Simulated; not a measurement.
# Sr: a listed cell, distorted in several ways, part 2 of 2

Aim: see how energy, forces, stress and gap of Sr answer to further strains and shifts, swapped elements, distortions that keep the symmetry, other functionals. Nothing is relaxed unless a step says so.

DFT PBE, scalar-relativistic, plane waves, PAW. The steps go on from the part before.

## 7. Functional and cell changed: LDA

The COD cell was measured well above room temperature, so it is larger than a cold one.

What differs from the listed cell: strain xx, yy, zz, yz, xz, xy = +0.7, +0.7, +0.7, +0.0, +0.0, +0.0 %.

Contents of input.yaml:

```yaml
crystal:
  lattice:
    - [-2.4420235, 2.4420235, 2.4420235]
    - [2.4420235, -2.4420235, 2.4420235]
    - [2.4420235, 2.4420235, -2.4420235]
  atoms:
    - { symbol: Sr, position: [0.0, 0.0, 0.0] }
basis:
  ecutwfc: 420
kpoints:
  mp_grid: { grid: [12, 12, 12] }
hamiltonian:
  xc: lda
scf:
  occupations: { method: gaussian, width: 0.1 }
output:
  forces: true
  stress: true
  eigenvalues: true
```

Started as:

```console
$ dft run input.yaml --threads 1 --pin off --max-ram 1331MiB --backend cpu --events-out ev --progress --plain --runs-dir out
```

The log of the run (excerpt; [...] marks lines left out):

```text
Warning: RAYON_NUM_THREADS=1 ignored (pool sized by the plan → 1); use --threads N
[...]
Pseudopotentials: kind: paw
Pseudopotential: Sr, paw, valence charge 10, recommended cutoff 420 eV (normal), Sr.paw
Functional definition: SPW92
[...]
Crystal: 1 atoms, lattice volume = 58.252 Å³
Basis set: ecut = 420 eV, 1157 PW (Γ)
Bands: 9, of which v1, the nominal top of the filled ones, is band 5 counted from 1 (4 counted from 0)
Symmetry: 48 space group operations
Space group: Im-3m (ITA 229), of the structure as read, at distance tolerance 3.9e-5 Å
k-points: 72 of 1728
[...]
SCF iter   1: F=—  HF=-3444.244053 eV  |F-HF|=—  |Δ(HF+E_count)|=         —  Δρ=3.34e-3  dr2=2.47e-3  ethr=1.77e-3  ⟨swp⟩=6.6  Hψ=5639  notcnv=0
[...]
SCF iter   6: F=-3444.244358 eV  HF=-3444.244358 eV  |F-HF|=4.47e-9  |Δ(HF+E_count)|=   4.07e-7  Δρ=4.30e-6  dr2=4.58e-9  ethr=1.00e-9  ⟨swp⟩=4.6  Hψ=3857  notcnv=0
[...]
SCF converged after 6 iterations
Free energy (F): -3444.244358 eV
[...]
E sigma→0 (E₀):  -3444.241139 eV
Entropy (-TS):   -0.006438 eV (-6.438 meV/atom)
Fermi energy:    4.514386 eV
[...]
--- Forces (eV/Å), atoms counted from 1 ---
  atom   1  Sr     0.00000000    -0.00000000     0.00000000
[...]
--- Stress (GPa, compression-positive) ---
       -1.983158      -0.000000      -0.000000
       -0.000000      -1.983158      -0.000000
        0.000000      -0.000000      -1.983158
  P = ⅓ Tr σ = -1.9832 GPa (-19.832 kbar)
--- Band table (eV; the first three rows and the last of 72) ---
  k-point 0: bands = ["-32.1615", "-14.0753", "-14.0753", "-14.0753", "0.9066", "6.6847", "6.6847", "6.6847", "7.9645"]
[...]
```

Wall time 2.2 s (1 thread of an x86-64 CPU, shared host); peak memory 0.36 GiB.

## 8. Another functional, on a distorted cell: LDA

What differs from the listed cell: strain xx, yy, zz, yz, xz, xy = +4.0, +4.0, +4.0, +0.0, +0.0, +0.0 %.

Contents of input.yaml:

```yaml
crystal:
  lattice:
    - [-2.521709, 2.521709, 2.521709]
    - [2.521709, -2.521709, 2.521709]
    - [2.521709, 2.521709, -2.521709]
  atoms:
    - { symbol: Sr, position: [0.0, 0.0, 0.0] }
basis:
  ecutwfc: 420
kpoints:
  mp_grid: { grid: [12, 12, 12] }
hamiltonian:
  xc: lda
scf:
  occupations: { method: gaussian, width: 0.1 }
output:
  forces: true
  stress: true
  eigenvalues: true
  populations: true
```

Started as:

```console
$ dft run input.yaml --threads 1 --pin off --max-ram 1331MiB --backend cpu --events-out ev --progress --plain --runs-dir out
```

The log of the run (excerpt; [...] marks lines left out):

```text
Warning: RAYON_NUM_THREADS=1 ignored (pool sized by the plan → 1); use --threads N
[...]
[... 3 set-up lines as earlier in the session ...]
[...]
Crystal: 1 atoms, lattice volume = 64.142 Å³
Basis set: ecut = 420 eV, 1253 PW (Γ)
Bands: 9, of which v1, the nominal top of the filled ones, is band 5 counted from 1 (4 counted from 0)
[... 2 set-up lines as earlier in the session ...]
k-points: 72 of 1728
[...]
SCF iter   1: F=—  HF=-3444.162327 eV  |F-HF|=—  |Δ(HF+E_count)|=         —  Δρ=3.36e-3  dr2=3.36e-3  ethr=1.77e-3  ⟨swp⟩=6.8  Hψ=5704  notcnv=0
[...]
SCF iter   6: F=-3444.162346 eV  HF=-3444.162346 eV  |F-HF|=2.28e-9  |Δ(HF+E_count)|=   3.85e-7  Δρ=4.39e-6  dr2=1.17e-8  ethr=1.00e-9  ⟨swp⟩=4.9  Hψ=3940  notcnv=0
[...]
SCF converged after 6 iterations
Free energy (F): -3444.162346 eV
[...]
E sigma→0 (E₀):  -3444.158155 eV
Entropy (-TS):   -0.008383 eV (-8.383 meV/atom)
Fermi energy:    3.931887 eV
[...]
--- Forces (eV/Å), atoms counted from 1 ---
  atom   1  Sr     0.00000000    -0.00000000    -0.00000000
[...]
--- Stress (GPa, compression-positive) ---
       -2.427988      -0.000000      -0.000000
       -0.000000      -2.427988      -0.000000
        0.000000       0.000000      -2.427988
  P = ⅓ Tr σ = -2.4280 GPa (-24.280 kbar)
--- Band table (eV; the first three rows and the last of 72) ---
  k-point 0: bands = ["-32.9582", "-14.8811", "-14.8811", "-14.8811", "0.4613", "5.9697", "5.9697", "5.9697", "7.1389"]
[...]
--- Löwdin populations: 1 site ---
  site symbol       q [e]
     0     Sr      9.5748
  spilling = 0.042525 (of n_electrons = 10.000000)
```

Run time: 2.6 s. Hardware: 1 thread of an x86-64 CPU, shared host; peak memory 0.37 GiB.

Site by site:

| atom | Löwdin electrons |
| --- | --- |
| Sr1 | 9.57 |

The Löwdin counts miss 0.43 of the 10 electrons, which the atomic orbitals do not span, so they are no charges.

## 9. A distortion of lower symmetry

What differs from the listed cell: strain xx, yy, zz, yz, xz, xy = -2.5, -3.2, -5.8, +0.0, +0.0, +0.0 %.

Contents of input.yaml:

```yaml
crystal:
  lattice:
    - [-2.36541775, 2.3484185, 2.2844955]
    - [2.36541775, -2.347109, 2.283186]
    - [2.36541775, 2.347109, -2.283186]
  atoms:
    - { symbol: Sr, position: [0.0, 0.0, 0.0] }
basis:
  ecutwfc: 420
kpoints:
  mp_grid: { grid: [12, 12, 12] }
hamiltonian:
  xc: pbe
scf:
  occupations: { method: gaussian, width: 0.1 }
output:
  forces: true
  stress: true
  eigenvalues: true
  populations: true
```

Started as:

```console
$ dft run input.yaml --threads 1 --pin off --max-ram 1331MiB --backend cpu --events-out ev --progress --plain --runs-dir out
```

The log of the run (excerpt; [...] marks lines left out):

```text
Warning: RAYON_NUM_THREADS=1 ignored (pool sized by the plan → 1); use --threads N
[...]
[... 3 set-up lines as earlier in the session ...]
[...]
Crystal: 1 atoms, lattice volume = 50.733 Å³
Basis set: ecut = 420 eV, 975 PW (Γ), exchange–correlation on 60×60×60 points (8 copies of the dense FFT grid, shifted against one another)
Bands: 9, of which v1, the nominal top of the filled ones, is band 5 counted from 1 (4 counted from 0)
Symmetry: 4 space group operations
Space group: C2/m (ITA 12), of the structure as read, at distance tolerance 3.7e-5 Å
k-points: 476 of 1728
[...]
SCF iter   1: F=—  HF=-3544.208952 eV  |F-HF|=—  |Δ(HF+E_count)|=         —  Δρ=1.10e-3  dr2=5.07e-4  ethr=1.77e-3  ⟨swp⟩=6.6  Hψ=37745  notcnv=0
[...]
SCF iter   6: F=-3544.209642 eV  HF=-3544.209642 eV  |F-HF|=6.25e-10  |Δ(HF+E_count)|=   2.09e-8  Δρ=2.40e-6  dr2=2.26e-9  ethr=4.53e-10  ⟨swp⟩=4.0  Hψ=24179  notcnv=0
[...]
SCF converged after 6 iterations
Free energy (F): -3544.209642 eV
[...]
E sigma→0 (E₀):  -3544.206831 eV
Entropy (-TS):   -0.005622 eV (-5.622 meV/atom)
Fermi energy:    5.643269 eV
[...]
--- Forces (eV/Å), atoms counted from 1 ---
  atom   1  Sr     0.00000000     0.00000000     0.00000000
[...]
--- Stress (GPa, compression-positive) ---
        0.704008       0.000000       0.000000
        0.000000       0.722799      -0.007952
        0.000000      -0.007952       0.894625
  P = ⅓ Tr σ = 0.7738 GPa (7.738 kbar)
--- Band table (eV; the first three rows and the last of 476) ---
  k-point 0: bands = ["-30.7775", "-12.6490", "-12.6475", "-12.6470", "1.8893", "8.0034", "8.1807", "8.2255", "9.4005"]
[...]
--- Löwdin populations: 1 site ---
  site symbol       q [e]
     0     Sr      9.5403
  spilling = 0.045969 (of n_electrons = 10.000000)
```

It took 13 s on 1 thread of an x86-64 CPU, shared host; peak memory 0.52 GiB.

By site:

| atom | Löwdin electrons |
| --- | --- |
| Sr1 | 9.54 |

The Löwdin counts miss 0.46 of the 10 electrons, which the atomic orbitals do not span, so they are no charges.

## 10. A change within the space group

The change: strain xx, yy, zz, yz, xz, xy = -0.9, -0.9, -0.9, +0.0, +0.0, +0.0 %.

Contents of input.yaml:

```yaml
crystal:
  lattice:
    - [-2.40344175, 2.40344175, 2.40344175]
    - [2.40344175, -2.40344175, 2.40344175]
    - [2.40344175, 2.40344175, -2.40344175]
  atoms:
    - { symbol: Sr, position: [0.0, 0.0, 0.0] }
basis:
  ecutwfc: 420
kpoints:
  mp_grid: { grid: [12, 12, 12] }
hamiltonian:
  xc: pbe
scf:
  occupations: { method: gaussian, width: 0.1 }
output:
  forces: true
  stress: true
  eigenvalues: true
```

Started as:

```console
$ dft run input.yaml --threads 1 --pin off --max-ram 1331MiB --backend cpu --events-out ev --progress --plain --runs-dir out
```

The log of the run (excerpt; [...] marks lines left out):

```text
Warning: RAYON_NUM_THREADS=1 ignored (pool sized by the plan → 1); use --threads N
[...]
[... 3 set-up lines as earlier in the session ...]
[...]
Crystal: 1 atoms, lattice volume = 55.534 Å³
Basis set: ecut = 420 eV, 1061 PW (Γ), exchange–correlation on 60×60×60 points (8 copies of the dense FFT grid, shifted against one another)
Bands: 9, of which v1, the nominal top of the filled ones, is band 5 counted from 1 (4 counted from 0)
[... 1 set-up line as earlier in the session ...]
Space group: Im-3m (ITA 229), of the structure as read, at distance tolerance 3.8e-5 Å
k-points: 72 of 1728
[...]
SCF iter   1: F=—  HF=-3544.214703 eV  |F-HF|=—  |Δ(HF+E_count)|=         —  Δρ=8.68e-4  dr2=2.85e-4  ethr=1.77e-3  ⟨swp⟩=6.7  Hψ=5646  notcnv=0
[...]
SCF iter   6: F=-3544.215355 eV  HF=-3544.215355 eV  |F-HF|=8.13e-10  |Δ(HF+E_count)|=   4.86e-9  Δρ=2.45e-6  dr2=3.69e-9  ethr=5.48e-10  ⟨swp⟩=3.9  Hψ=3572  notcnv=0
[...]
SCF converged after 6 iterations
Free energy (F): -3544.215355 eV
[...]
E sigma→0 (E₀):  -3544.212057 eV
Entropy (-TS):   -0.006595 eV (-6.595 meV/atom)
Fermi energy:    5.025899 eV
[...]
--- Forces (eV/Å), atoms counted from 1 ---
  atom   1  Sr     0.00000000    -0.00000000    -0.00000000
[...]
--- Stress (GPa, compression-positive) ---
       -0.347677       0.000000       0.000000
        0.000000      -0.347677      -0.000000
       -0.000000      -0.000000      -0.347677
  P = ⅓ Tr σ = -0.3477 GPa (-3.477 kbar)
--- Band table (eV; the first three rows and the last of 72) ---
  k-point 0: bands = ["-31.5968", "-13.4863", "-13.4863", "-13.4863", "1.3800", "7.3778", "7.3778", "7.3778", "8.6872"]
[...]
```

Wall time 1.7 s (1 thread of an x86-64 CPU, shared host); peak memory 0.37 GiB.

## 11. Summary of results

This closing draws on all 2 parts.

```
step                                             case  energy (meV/atom)  pressure (GPa)  largest force (eV/Å)  gap on the mesh (eV)
   2             a distortion that keeps the symmetry               +0.0            -1.6                  0.00                  0.00
   4                     one element swapped: Sr → Mg                n/a            -5.9                  0.00                  0.00
   5  another functional, on a distorted cell: PBEsol                n/a            -1.8                  0.00                  0.00
   6             a distortion that keeps the symmetry              -44.2            -1.0                  0.00                  0.00
   7                 functional and cell changed: LDA                n/a            -2.0                  0.00                  0.00
   8     another functional, on a distorted cell: LDA                n/a            -2.4                  0.00                  0.00
   9                   a distortion of lower symmetry              -58.9             0.8                  0.00                  0.00
  10                  a change within the space group              -64.1            -0.3                  0.00                  0.00
```

Energies are counted from step 2, with the smearing taken to zero. Other atoms or functionals have another zero of energy (n/a). A gap of 0.00 means none on the mesh at this level.

In words: The distorted cells of the listed formula and level show no gap on the mesh.
